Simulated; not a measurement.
**C₃H₅BrO: a spread of methods and bases**

How do the results and run time of C₃H₅BrO respond when the settings are drawn wide?

Program: an electronic-structure code, Gaussian basis. Level of theory: the settings change from run to run. These are calculated values, not measurements.

## Step 1: The geometry

An earlier PBE0-D4 in a triple-zeta def2 set relaxation fixed the geometry.

10 atoms, charge 0, spin multiplicity 1.

Atoms are counted from 1 here; the program's logs count them from 0.

Bond lengths: C1–C2 1.486 Å, C1–H6 1.093 Å, C1–H7 1.093 Å, C1–H8 1.089 Å, C2–O3 1.344 Å, C2–C4 1.333 Å, O3–H9 0.969 Å, C4–Br5 1.885 Å, C4–H10 1.077 Å. Angles: C2–C1–H6 109.9°, C2–C1–H7 109.9°, C2–C1–H8 111.2°, H6–C1–H7 107.6°, H6–C1–H8 109.1°, H7–C1–H8 109.1°, C1–C2–O3 112.8°, C1–C2–C4 122.9°, O3–C2–C4 124.3°, C2–O3–H9 108.4°, C2–C4–Br5 120.9°, C2–C4–H10 123.9°, Br5–C4–H10 115.2°.

As a file:

```mol
C3H5BrO
  3D, bonds by distance, orders not assigned

 10  9  0  0  0  0  0  0  0  0999 V2000
   -0.7404   -0.4594    1.0332 C   0  0
    0.1464    0.1814    0.0278 C   0  0
    0.8078    1.2433    0.5185 O   0  0
    0.2616   -0.2631   -1.2239 C   0  0
    1.4049    0.5945   -2.4532 Br  0  0
   -1.4745    0.2639    1.3974 H   0  0
   -0.1510   -0.7921    1.8915 H   0  0
   -1.2635   -1.3143    0.6078 H   0  0
    1.3635    1.6098   -0.1854 H   0  0
   -0.2717   -1.1153   -1.6107 H   0  0
  1  2  8  0
  2  3  8  0
  2  4  8  0
  4  5  8  0
  1  6  8  0
  1  7  8  0
  1  8  8  0
  3  9  8  0
  4 10  8  0
M  END
```

## Step 2: wPBEh/STO-3G

Options: charge +1, multiplicity 2, coordinates scaled by 1.25, relativity set to scalar.

Input file in.yaml:

```yaml
crystal:
  periodic: [false, false, false]
  atoms:
    - {symbol: C, position_ang: [-0.925443, -0.574303, 1.291541]}
    - {symbol: C, position_ang: [0.182962, 0.226727, 0.034729]}
    - {symbol: O, position_ang: [1.009769, 1.554125, 0.648097]}
    - {symbol: C, position_ang: [0.326963, -0.328879, -1.529873]}
    - {symbol: Br, position_ang: [1.756133, 0.743182, -3.066461]}
    - {symbol: H, position_ang: [-1.843078, 0.329818, 1.746719]}
    - {symbol: H, position_ang: [-0.188726, -0.990169, 2.364389]}
    - {symbol: H, position_ang: [-1.579397, -1.642832, 0.759688]}
    - {symbol: H, position_ang: [1.704371, 2.012308, -0.231766]}
    - {symbol: H, position_ang: [-0.339679, -1.394102, -2.013437]}
basis:
  gaussian: {orbitals: STO-3G}
total_charge: 1
magnetization: {spin_polarized: true, initial_magnetization: 1}
hamiltonian: {xc: {name: wPBEh}, pseudopotentials: {relativity: scalar}}
output: {forces: true}
```

Launch:

```console
dft run in.yaml --threads 4 --pin off --events-out ev --progress --plain --max-ram 10444MiB
```

Standard output, shortened:

```text
Functional definition: wPBEh
  name "wPBEh"
  cite "Heyd, Scuseria & Ernzerhof, J. Chem. Phys. 118, 8207 (2003) doi:10.1063/1.1564060"
  cite "Krukau, Vydrov, Izmaylov & Scuseria, J. Chem. Phys. 125, 224106 (2006) doi:10.1063/1.2404663"
  cite "Heyd & Scuseria, J. Chem. Phys. 120, 7274 (2004) doi:10.1063/1.1668634"
  cite "Ernzerhof & Perdew, J. Chem. Phys. 109, 3313 (1998) doi:10.1063/1.476928"
  cite "Perdew, Burke & Ernzerhof, Phys. Rev. Lett. 77, 3865 (1996) doi:10.1103/PhysRevLett.77.3865"
  parent pbe
[...]
522 factors; integrals over basis functions are off by at most 3.3e-5 eV
79 factors; integrals over basis functions are off by at most 2.0e-7 eV
[...]
mean field -75091.00651321 eV, -2759.5435908483 hartree, gradient 5.1e-5 eV, S^2 0.785930; 2 other end points of the search recorded, 0 dependent functions left out
[...]
reference -75091.00653877 eV, -2759.5435917873 hartree; 33, 32 occupied and 10, 11 virtual orbitals, 522 factors
Total energy: -75091.00653877 eV, -2759.5435917873 hartree
Relativity: scalar
Atom 0 at    -0.925443    -0.574303     1.291541 Å, force    -0.941818    -0.547404     1.351072 eV/Å
Atom 1 at     0.182962     0.226727     0.034729 Å, force     1.166115     1.702587     0.507007 eV/Å
Atom 2 at     1.009769     1.554125     0.648097 Å, force    -1.003163    -4.057472    -5.940415 eV/Å
Atom 3 at     0.326963    -0.328879    -1.529873 Å, force     0.430304     0.641276     0.215168 eV/Å
Atom 4 at     1.756133     0.743182    -3.066461 Å, force    -3.162510    -2.281799     3.592417 eV/Å
Atom 5 at    -1.843078     0.329818     1.746719 Å, force     3.916805    -3.449498    -2.127099 eV/Å
Atom 6 at    -0.188726    -0.990169     2.364389 Å, force    -2.698781     1.829093    -4.596988 eV/Å
Atom 7 at    -1.579397    -1.642832     0.759688 Å, force     2.917388     4.521039     1.847520 eV/Å
Atom 8 at     1.704371     2.012308    -0.231766 Å, force    -3.051436    -2.365912     3.115060 eV/Å
Atom 9 at    -0.339679    -1.394102    -2.013437 Å, force     2.427096     4.008089     2.036259 eV/Å
Dipole moment:    -0.710453    -0.377006     1.095518 e Å
```

Run time: 1.6 s. Hardware: 4 threads of Arm Neoverse V1, shared host.

Largest force 7.263 eV/Å, ⟨S²⟩ 0.786.

## Step 3: SPW92/def2-TZVP

Options: a grid of angular degree 47, the search for lower states set to off.

Input file in.yaml:

```yaml
crystal:
  periodic: [false, false, false]
  atoms:
    - {symbol: C, position_ang: [-0.740354, -0.459443, 1.033233]}
    - {symbol: C, position_ang: [0.146370, 0.181382, 0.027783]}
    - {symbol: O, position_ang: [0.807815, 1.243300, 0.518478]}
    - {symbol: C, position_ang: [0.261571, -0.263103, -1.223898]}
    - {symbol: Br, position_ang: [1.404907, 0.594546, -2.453169]}
    - {symbol: H, position_ang: [-1.474463, 0.263854, 1.397375]}
    - {symbol: H, position_ang: [-0.150981, -0.792135, 1.891511]}
    - {symbol: H, position_ang: [-1.263518, -1.314266, 0.607751]}
    - {symbol: H, position_ang: [1.363497, 1.609846, -0.185413]}
    - {symbol: H, position_ang: [-0.271744, -1.115281, -1.610749]}
basis:
  gaussian: {orbitals: def2-TZVP, final_grid: {core_spheres: 20, valence_spheres: 16, degree: 47}}
hamiltonian: {xc: {name: SPW92}}
scf: {lower_state_search: off}
output: {forces: true}
```

The command is unchanged.

Standard output, shortened:

```text
Functional definition: SPW92
  name "SPW92"
  cite "Dirac, Proc. Camb. Phil. Soc. 26, 376 (1930) doi:10.1017/S0305004100016108"
  cite "Slater, Phys. Rev. 81, 385 (1951) doi:10.1103/PhysRev.81.385"
  cite "Perdew & Wang, Phys. Rev. B 45, 13244 (1992) doi:10.1103/PhysRevB.45.13244"
[...]
1287 factors; their error is unknown
[...]
mean field -75146.58240730 eV, -2761.5859672855 hartree, gradient 2.8e-6 eV, S^2 0.000000; 0 other end points of the search recorded, 0 dependent functions left out
[...]
reference -75146.58244180 eV, -2761.5859685532 hartree; 33, 33 occupied and 169, 169 virtual orbitals, 1287 factors
Total energy: -75146.58244180 eV, -2761.5859685532 hartree
Atom 0 at    -0.740354    -0.459443     1.033233 Å, force     0.381586     0.270870    -0.442132 eV/Å
Atom 1 at     0.146370     0.181382     0.027783 Å, force    -0.093277     0.074955     0.407148 eV/Å
Atom 2 at     0.807815     1.243300     0.518478 Å, force    -0.524668    -0.436885     0.472504 eV/Å
Atom 3 at     0.261571    -0.263103    -1.223898 Å, force     0.262973     0.278970    -0.109765 eV/Å
Atom 4 at     1.404907     0.594546    -2.453169 Å, force    -0.105389    -0.023148     0.232401 eV/Å
Atom 5 at    -1.474463     0.263854     1.397375 Å, force    -0.207146     0.214891     0.107082 eV/Å
Atom 6 at    -0.150981    -0.792135     1.891511 Å, force     0.173902    -0.089184     0.249928 eV/Å
Atom 7 at    -1.263518    -1.314266     0.607751 Å, force    -0.151373    -0.255109    -0.138874 eV/Å
Atom 8 at     1.363497     1.609846    -0.185413 Å, force     0.451892     0.269881    -0.632389 eV/Å
Atom 9 at    -0.271744    -1.115281    -1.610749 Å, force    -0.188501    -0.305242    -0.145903 eV/Å
Dipole moment:    -0.156109    -0.143887     0.111233 e Å
Checks for a lower state left out: stability, starts, cluster_reference, orbital_swaps, neighbouring_geometries, increment
```

Run time: 1.7 s. Hardware: 4 threads of Arm Neoverse V1, shared host.

Largest force 0.830 eV/Å, dipole 1.15 D.

## Step 4: PBE/pcseg-2

This run has D3(BJ) dispersion, the search for lower states set to off.

in.yaml, as its differences from that of step 3:

```diff
@@ -14,5 +14,4 @@
 basis:
-  gaussian: {orbitals: def2-TZVP, final_grid: {core_spheres: 20, valence_spheres: 16, degree: 47}}
-hamiltonian: {xc: {name: SPW92}}
+  gaussian: {orbitals: pcseg-2}
+hamiltonian: {xc: {name: PBE}, dispersion: d3bj}
 scf: {lower_state_search: off}
-output: {forces: true}
```

Same command.

Standard output, shortened:

```text
Functional definition: PBE
  name "PBE"
  cite "Perdew, Burke & Ernzerhof, Phys. Rev. Lett. 77, 3865 (1996) doi:10.1103/PhysRevLett.77.3865"
  parent pbe
[...]
1263 factors; their error is unknown
[...]
mean field -75272.21848083 eV, -2766.2030078285 hartree, gradient 6.0e-6 eV, S^2 0.000000; 0 other end points of the search recorded, 0 dependent functions left out
reference -75272.21852472 eV, -2766.2030094413 hartree; 33, 33 occupied and 200, 200 virtual orbitals, 1263 factors
Total energy: -75272.43749408 eV, -2766.2110564167 hartree
Checks for a lower state left out: stability, starts, cluster_reference, orbital_swaps, neighbouring_geometries, increment
```

It took 1.4 s on 4 threads of Arm Neoverse V1, shared host; peak memory 0.28 GiB.

## Step 5: rPW86-PBE/def2-mTZVPP

Set apart from the defaults: atoms shaken by 0.15 Å, density fitting with def2-universal-jkfit, high accuracy.

Input file in.yaml:

```yaml
crystal:
  periodic: [false, false, false]
  atoms:
    - {symbol: C, position_ang: [-1.003514, -0.381392, 0.749122]}
    - {symbol: C, position_ang: [0.249865, -0.053157, 0.067056]}
    - {symbol: O, position_ang: [0.832836, 1.401559, 0.351114]}
    - {symbol: C, position_ang: [0.163998, -0.248183, -1.413580]}
    - {symbol: Br, position_ang: [1.870308, 0.353165, -2.108817]}
    - {symbol: H, position_ang: [-1.737016, 0.405329, 1.254704]}
    - {symbol: H, position_ang: [-0.259630, -0.702500, 1.884587]}
    - {symbol: H, position_ang: [-1.242819, -1.246133, 0.667881]}
    - {symbol: H, position_ang: [1.468522, 1.551636, -0.254464]}
    - {symbol: H, position_ang: [-0.283196, -1.203360, -1.741634]}
basis:
  gaussian: {orbitals: def2-mTZVPP, fitting: {mean_field: def2-universal-jkfit}}
hamiltonian: {xc: {name: rPW86-PBE}}
accuracy: high
```

Same command.

Standard output:

```text
Functional definition: rPW86-PBE
  name "rPW86-PBE"
  cite "Murray, Lee & Langreth, J. Chem. Theory Comput. 5, 2754 (2009) doi:10.1021/ct900365q"
  cite "Perdew, Burke & Ernzerhof, Phys. Rev. Lett. 77, 3865 (1996) doi:10.1103/PhysRevLett.77.3865"
  parent pbe
  exchange = rpw86_x
  correlation = pbe_c
658 factors; integrals over basis functions are off by at most 8.8e-1 eV
mean field evaluation 1: about -75298.1133 eV, gradient 9.0e1 eV
mean field evaluation 2: about -75204.3156 eV, gradient 2.0e2 eV
mean field evaluation 4: about -75309.3423 eV, gradient 5.3e1 eV
mean field evaluation 8: about -75316.2842 eV, gradient 8.1e-1 eV
mean field evaluation 16: about -75316.2879 eV, gradient 1.6e-4 eV
mean field -75316.28785334 eV, -2767.8225273969 hartree, gradient 7.0e-8 eV, S^2 0.000000; 0 other end points of the search recorded, 0 dependent functions left out
reference -75316.28786508 eV, -2767.8225278282 hartree; 33, 33 occupied and 109, 109 virtual orbitals, 658 factors
Total energy: -75316.28786508 eV, -2767.8225278282 hartree
```

Run time: 7.5 s. Hardware: 4 threads of Arm Neoverse V1, shared host; peak memory 0.33 GiB.

## Step 6: LC-wPBE/x2c-TZVPPall

Input file in.yaml:

```yaml
crystal:
  periodic: [false, false, false]
  atoms:
    - {symbol: C, position_ang: [-0.740354, -0.459443, 1.033233]}
    - {symbol: C, position_ang: [0.146370, 0.181382, 0.027783]}
    - {symbol: O, position_ang: [0.807815, 1.243300, 0.518478]}
    - {symbol: C, position_ang: [0.261571, -0.263103, -1.223898]}
    - {symbol: Br, position_ang: [1.404907, 0.594546, -2.453169]}
    - {symbol: H, position_ang: [-1.474463, 0.263854, 1.397375]}
    - {symbol: H, position_ang: [-0.150981, -0.792135, 1.891511]}
    - {symbol: H, position_ang: [-1.263518, -1.314266, 0.607751]}
    - {symbol: H, position_ang: [1.363497, 1.609846, -0.185413]}
    - {symbol: H, position_ang: [-0.271744, -1.115281, -1.610749]}
basis:
  gaussian: {orbitals: x2c-TZVPPall}
hamiltonian: {xc: {name: LC-wPBE}}
```

The command is unchanged.

Standard output, shortened:

```text
Functional definition: LC-wPBE
  name "LC-wPBE"
  cite "Vydrov & Scuseria, J. Chem. Phys. 125, 234109 (2006) doi:10.1063/1.2409292"
  cite "Heyd & Scuseria, J. Chem. Phys. 120, 7274 (2004) doi:10.1063/1.1668634"
  cite "Ernzerhof & Perdew, J. Chem. Phys. 109, 3313 (1998) doi:10.1063/1.476928"
  cite "Perdew, Burke & Ernzerhof, Phys. Rev. Lett. 77, 3865 (1996) doi:10.1103/PhysRevLett.77.3865"
  parent pbe
[...]
1364 factors; their error is unknown
389 factors; integrals over basis functions are off by at most 3.9e-5 eV
[...]
mean field -76152.61127592 eV, -2798.5568462964 hartree, gradient 4.7e-5 eV, S^2 0.000000; 0 other end points of the search recorded, 0 dependent functions left out
reference -76152.61127593 eV, -2798.5568462966 hartree; 33, 33 occupied and 209, 209 virtual orbitals, 1364 factors
Total energy: -76152.61127593 eV, -2798.5568462966 hartree
Relativity: scalar
```

It took 3.3 s on 4 threads of Arm Neoverse V1, shared host; peak memory 0.45 GiB.

(Part 1 of 2 ends here.)
